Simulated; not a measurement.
# SnTe: response to strain

Aim: deform SnTe (equal xx and yy strain of -1 %) and compute stress, forces and field gradients with LAPW, PAW and all-electron datasets made for the crystal.

Computed with an electronic-structure code (DFT PBE, scalar-relativistic, unless a step's input says otherwise).

### 1 The system as given

It takes space group Fm-3m (No. 225, cubic). The conventional cell has a = 6.313 Å, b = 6.313 Å, c = 6.313 Å, α = 90.00°, β = 90.00°, γ = 90.00°. Sn (site symmetry m-3m) has 6 Te at 3.16 Å as nearest neighbours. Te (site symmetry m-3m) is surrounded by 6 Sn at 3.16 Å.

Structure file:

```
Sn Te
1.0
     0.00000    3.15650    3.15650
     3.15650    0.00000    3.15650
     3.15650    3.15650    0.00000
Sn Te
1 1
Cartesian
  0.0000 0.0000 0.0000
  3.1565 3.1565 3.1565
```

Atoms are numbered in the order of the input: Sn1, Te2.

### 2 After the deformation

Space group Fm-3m before, I4/mmm after.

### 3 Full-potential LAPW

input.yaml reads:

```yaml
crystal:
  lattice:
    - [0.0, 3.124935, 3.1565]
    - [3.124935, 0.0, 3.1565]
    - [3.124935, 3.124935, 0.0]
  atoms:
    - { symbol: Sn, position: [0.0, 0.0, 0.0] }
    - { symbol: Te, position: [0.5, 0.5, 0.5] }
kpoints:
  mp_grid: { grid: [11, 11, 11] }
  band_path:
    path:
      - [0.0, 0.0, 0.0]
      - [0.0, 0.5, 0.5]
      - [0.25, 0.75, 0.5]
      - [0.0, 0.5, 0.0]
      - [0.0, 0.0, 0.0]
      - [0.5, 0.5, 0.0]
      - [0.3725125, 0.6274875, 0.0]
      - [-0.3725125, 0.3725125, 0.0]
      - [0.0, 0.0, 0.0]
    npoints: 5
scf:
  occupations: { method: fermi_dirac, width: 0.08 }
hamiltonian:
  xc: pbe
  pseudopotentials: { kind: all_electron, lapw: { basis_error: 0.00025 } }
output:
  forces: true
  stress: true
  eigenvalues: true
```

On the command line:

```bash
dft run input.yaml --threads 1 --pin off --max-ram 3072MiB --backend cpu --events-out ev --progress --plain --runs-dir out
```

The log of the run, cut to the lines that bear on the results:

```text
LAPW: plane waves up to 7.632 Å⁻¹, error target 2.5e-4 eV per atom; small_component_spin mean_spin; Sn in spheres of 1.576 Å, 22 of its electrons in bands, Dirac shells []; Te in spheres of 1.549 Å, 24 of its electrons in bands, Dirac shells []
[...]
Pseudopotentials: kind: all_electron
Pseudopotential: Sn, LAPW, valence charge 22, Koelling and Harmon's equation, gaussian nucleus
Pseudopotential: Te, LAPW, valence charge 24, Koelling and Harmon's equation, gaussian nucleus
Functional definition: PBE
[...]
Crystal: 2 atoms, lattice volume = 61.648 Å³
Basis set: ecut = 221.8938839515268 eV, 459 PW (Γ), exchange–correlation at level 2
Bands: 28, of which v1, the nominal top of the filled ones, is band 23 counted from 1 (22 counted from 0)
Symmetry: 16 space group operations
Space group: I4/mmm (ITA 139), of the structure as read, at distance tolerance 4.0e-5 Å
k-points: 126 of 1331
[...]
SCF iter   1: F=—  HF=-352974.383507 eV  |F-HF|=—  |Δ(HF+E_count)|=         —  Δρ=1.25e-2  dr2=1.99e-1  ethr=4.31e-4  ⟨swp⟩=2.8  Hψ=22701  notcnv=0
[...]
SCF iter   7: F=-352974.339792 eV  HF=-352974.339792 eV  |F-HF|=4.07e-10  |Δ(HF+E_count)|=   1.63e-7  Δρ=2.45e-6  dr2=5.02e-9  ethr=4.92e-10  ⟨swp⟩=2.9  Hψ=10942  notcnv=0
[...]
NSCF: frozen V_eff on 41 k-points
SCF converged after 7 iterations
Free energy (F): -352974.339792 eV
[...]
E sigma→0 (E₀):  -352974.338846 eV
Entropy (-TS):   -0.001893 eV (-0.946 meV/atom)
Fermi energy:    12.340108 eV
[...]
--- Forces (eV/Å), atoms counted from 1 ---
  atom   1  Sn    -0.00000000     0.00000000     0.00000000
  atom   2  Te     0.00000000     0.00000000     0.00000000
[...]
--- Stress (GPa, compression-positive) ---
        3.555474       0.000000       0.000000
        0.000000       3.555474       0.000000
        0.000000       0.000000       2.123995
  P = ⅓ Tr σ = 3.0783 GPa (30.783 kbar)
--- Band table (eV; the first three rows and the last of 126) ---
[...]
```

Wall time 50 s (1 thread of Arm Neoverse V1, shared host); peak memory 0.66 GiB.

This run gives: pressure 3.08 GPa; gap 0.15 eV, direct at N.

### 4 PAW with frozen cores

input.yaml reads:

```yaml
crystal:
  lattice:
    - [0.0, 3.124935, 3.1565]
    - [3.124935, 0.0, 3.1565]
    - [3.124935, 3.124935, 0.0]
  atoms:
    - { symbol: Sn, position: [0.0, 0.0, 0.0] }
    - { symbol: Te, position: [0.5, 0.5, 0.5] }
kpoints:
  mp_grid: { grid: [11, 11, 11] }
scf:
  occupations: { method: fermi_dirac, width: 0.08 }
hamiltonian:
  xc: pbe
  pseudopotentials: { kind: paw }
output:
  forces: true
  stress: true
  eigenvalues: true
  efg: { contact_densities: true }
  write_density: true
  write_potential: true
  elf: true
  volumetric_format: npy
```

On the command line:

```bash
dft run input.yaml --threads 1 --pin off --max-ram 3072MiB --backend cpu --events-out ev --progress --plain --runs-dir out
```

The log of the run, cut to the lines that bear on the results:

```text
Sn, Te: output.efg is read without spin–orbit coupling, which moves field gradients at and beside such atoms by some per cent and up to a factor of two; PAW files take it under magnetization.noncollinear and magnetization.spin_orbit
[...]
Pseudopotentials: kind: paw
Pseudopotential: Sn, paw, valence charge 14, recommended cutoff 420 eV (normal)
Pseudopotential: Te, paw, valence charge 16, recommended cutoff 420 eV (normal)
Functional definition: PBE
[...]
Crystal: 2 atoms, lattice volume = 61.648 Å³
Basis set: ecut = 420 eV, 1243 PW (Γ), exchange–correlation on 60×60×60 points (8 copies of the dense FFT grid, shifted against one another)
Bands: 19, of which v1, the nominal top of the filled ones, is band 15 counted from 1 (14 counted from 0)
Symmetry: 16 space group operations
Space group: I4/mmm (ITA 139), of the structure as read, at distance tolerance 4.0e-5 Å
k-points: 126 of 1331
[...]
  atom   1  Sn    -0.00000000     0.00000000     0.00000000
  atom   2  Te     0.00000000     0.00000000     0.00000000
[...]
--- Stress (GPa, compression-positive) ---
        3.553484       0.000000       0.000000
        0.000000       3.553484       0.000000
        0.000000       0.000000       2.121622
  P = ⅓ Tr σ = 3.0762 GPa (30.762 kbar)
--- PAW observables at the nuclei: V_zz in 10²¹ V/m², potentials from the cell's mean, atoms counted from 1 ---
  atom   1  Sn V_zz =    +1.499652   η = 0.0000   by run symmetry: allowed
            electrostatic potential = -8172.694311 V   contact ρ = 1236472.502608 e/Å³
  atom   2  Te V_zz =    +0.337542   η = 0.0000   by run symmetry: allowed
            electrostatic potential = -8648.858932 V   contact ρ = 1468741.248244 e/Å³
--- Band table (eV; the first three rows and the last of 126) ---
  k-point 0: bands = ["-27.1987", "-27.1972", "-27.1944", "-27.1936", "-27.1936", "-11.9979", "-11.9949", "-11.9918", "-11.9918", "-11.9894", "-3.0027", "5.2969", "7.6927", "7.6927", "7.8026", "13.1354", "13.3828", "13.3828", "14.6145"]
[...]
```

It took 14 s on 1 thread of Arm Neoverse V1, shared host; peak memory 0.47 GiB.

In short: pressure 3.08 GPa; gap on the k mesh 0.42 eV (an odd mesh misses the zone boundary); Vzz Sn1 1.50 (η = 0.00), Te2 0.34 (η = 0.00) (10²¹ V/m²).

The fields are shown in the conventional cell of this run's space group, carried over from its grid by interpolation.

Density in a lattice plane of the grid's cell (edges 4.42 and 6.31 Å, at 0.000 of the third edge), which holds Sn and Te.

Ten even steps from ' ' (0.02 e/Å³) to '@' (16.50 e/Å³):
```
**==..                      ..==
....                          ..
                                
                                
                                
                                
                                
::..                          ..
##++::                      ::++
@@##--                      --##
##++::                      ::++
::..                          ..
                                
                                
                                
                                
                                
....                          ..
**==..                      ..==
@@**::                      ::**
```
Columns run along the first of these edges and rows up along the second, over one cell in 16 and 20 even steps from the bottom left corner. Atoms in the plane (fractional): Sn at (0.00, 0.00), Te at (0.00, 0.50).

ELF in the same plane.

Ten even steps from '0' (0.00) to '9' (0.62):
```
0035542111245530
2355531101135553
5555421000124555
5554210000012455
7764210000012467
9998531000135899
8899962000269998
4578984101489875
0147995212599741
3027995212599720
0147995212599741
4578984101489875
8899962000269998
9998531000135899
7764210000012467
5554210000012455
5555421000124555
2355531101135553
0035542111245530
0025542101245520
```
Columns run along the first of these edges and rows up along the second, over one cell in 16 and 20 even steps from the bottom left corner. Atoms in the plane (fractional): Sn at (0.00, 0.00), Te at (0.00, 0.50).

Both are smooth fields of the valence electrons: close to the nuclei they are not physical.

Maxima of ELF outside the ion cores: 0.64 beside Te, off the lines to its neighbours, 1.3 Å from Te; 0.64 on the Te–Sn line, 1.3 Å from Te.

### 5 All-electron PAW on datasets made for the crystal

input.yaml: that of step 4 with these lines changed.

```diff
@@ -14,3 +14,3 @@
   xc: pbe
-  pseudopotentials: { kind: paw }
+  pseudopotentials: { kind: all_electron, datasets: crystal }
 output:
@@ -20,5 +20 @@
   efg: { contact_densities: true }
-  write_density: true
-  write_potential: true
-  elf: true
-  volumetric_format: npy
```

On the command line:

```bash
dft run input.yaml --threads 1 --pin off --max-ram 3072MiB --backend cpu --events-out ev --progress --plain --runs-dir out
```

The log of the run, cut to the lines that bear on the results:

```text
[...]
Sn, Te: output.efg is read without spin–orbit coupling, which moves field gradients at and beside such atoms by some per cent and up to a factor of two; PAW files take it under magnetization.noncollinear and magnetization.spin_orbit
[...]
Pseudopotentials: kind: all_electron
Pseudopotential: Sn, paw, valence charge 14, recommended cutoff 240 eV (normal), Koelling and Harmon's equation, gaussian nucleus
Pseudopotential: Te, paw, valence charge 16, recommended cutoff 240 eV (normal), Koelling and Harmon's equation, gaussian nucleus
Functional definition: PBE
[...]
Crystal: 2 atoms, lattice volume = 61.648 Å³
Basis set: ecut = 240 eV, 531 PW (Γ), exchange–correlation on 48×48×48 points (8 copies of the dense FFT grid, shifted against one another)
Bands: 14, of which v1, the nominal top of the filled ones, is band 10 counted from 1 (9 counted from 0)
[...]
        0.000000       0.000000       2.123838
  P = ⅓ Tr σ = 3.0782 GPa (30.782 kbar)
  It holds what live shells' own plane waves past their cutoff add
--- PAW observables at the nuclei: V_zz in 10²¹ V/m², potentials from the cell's mean, atoms counted from 1 ---
  atom   1  Sn V_zz =    +1.525383   η = 0.0000   by run symmetry: allowed
            electrostatic potential = -8172.644775 V   contact ρ = 1236384.583640 e/Å³
  atom   2  Te V_zz =    +0.339714   η = 0.0000   by run symmetry: allowed
            electrostatic potential = -8648.835256 V   contact ρ = 1468582.482800 e/Å³
--- Band table (eV; the first three rows and the last of 126) ---
  k-point 0: bands = ["-9.6041", "-9.6017", "-9.5981", "-9.5981", "-9.5962", "-0.6056", "7.6944", "10.0895", "10.0895", "10.1995", "15.5325", "15.7797", "15.7797", "17.0102"]
[...]
  guard bands above this table: 0 of the run's 14 bands, where the rule asks 2: the bands that hold charge and the lowest empty level above them stay in the table. A level can be missing at the table's top as with no guard band: raise scf.n_extra_bands
```

Wall time 17 s (1 thread of Arm Neoverse V1, shared host); peak memory 0.63 GiB.

Result: pressure 3.08 GPa; gap on the k mesh 0.42 eV (an odd mesh misses the zone boundary); Vzz Sn1 1.53 (η = 0.00), Te2 0.34 (η = 0.00) (10²¹ V/m²).

### 6 Stress and forces compared

Stress (GPa, compression positive):

| method | xx | yy | zz | yz | xz | xy |
| --- | --- | --- | --- | --- | --- | --- |
| LAPW | 3.56 | 3.56 | 2.12 | 0.00 | 0.00 | 0.00 |
| PAW | 3.55 | 3.55 | 2.12 | 0.00 | 0.00 | 0.00 |
| crystal datasets | 3.56 | 3.56 | 2.12 | 0.00 | 0.00 | 0.00 |

| method | pressure (GPa) | gap on the k mesh (eV) | Vzz Sn1 (10²¹ V/m²) | Vzz Te2 (10²¹ V/m²) | SCF cycles, all passes |
| --- | --- | --- | --- | --- | --- |
| LAPW | 3.08 | 0.42 | – | – | 7 |
| PAW | 3.08 | 0.42 | 1.50 | 0.34 | 6 |
| crystal datasets | 3.08 | 0.42 | 1.53 | 0.34 | 7 |

### 7 Results

| quantity | value |
| --- | --- |
| pressure | LAPW 3.08, PAW 3.08, crystal datasets 3.08 GPa |
| largest shear or deviatoric stress (LAPW) | 0.95 GPa |

What this shows: The largest part of the stress beyond the pressure is 0.95 GPa in size, in the zz component; the atoms are carried along and not relaxed. No run of the undeformed cell stands beside it, so the pressure holds what the given cell had before the change. PAW: stress within 0.01 GPa of LAPW. Crystal datasets: stress within 0.01 GPa of LAPW. Spin-orbit coupling is left out, though the cell holds Te; in elements this heavy it can shift bands and gaps by tenths of an eV.
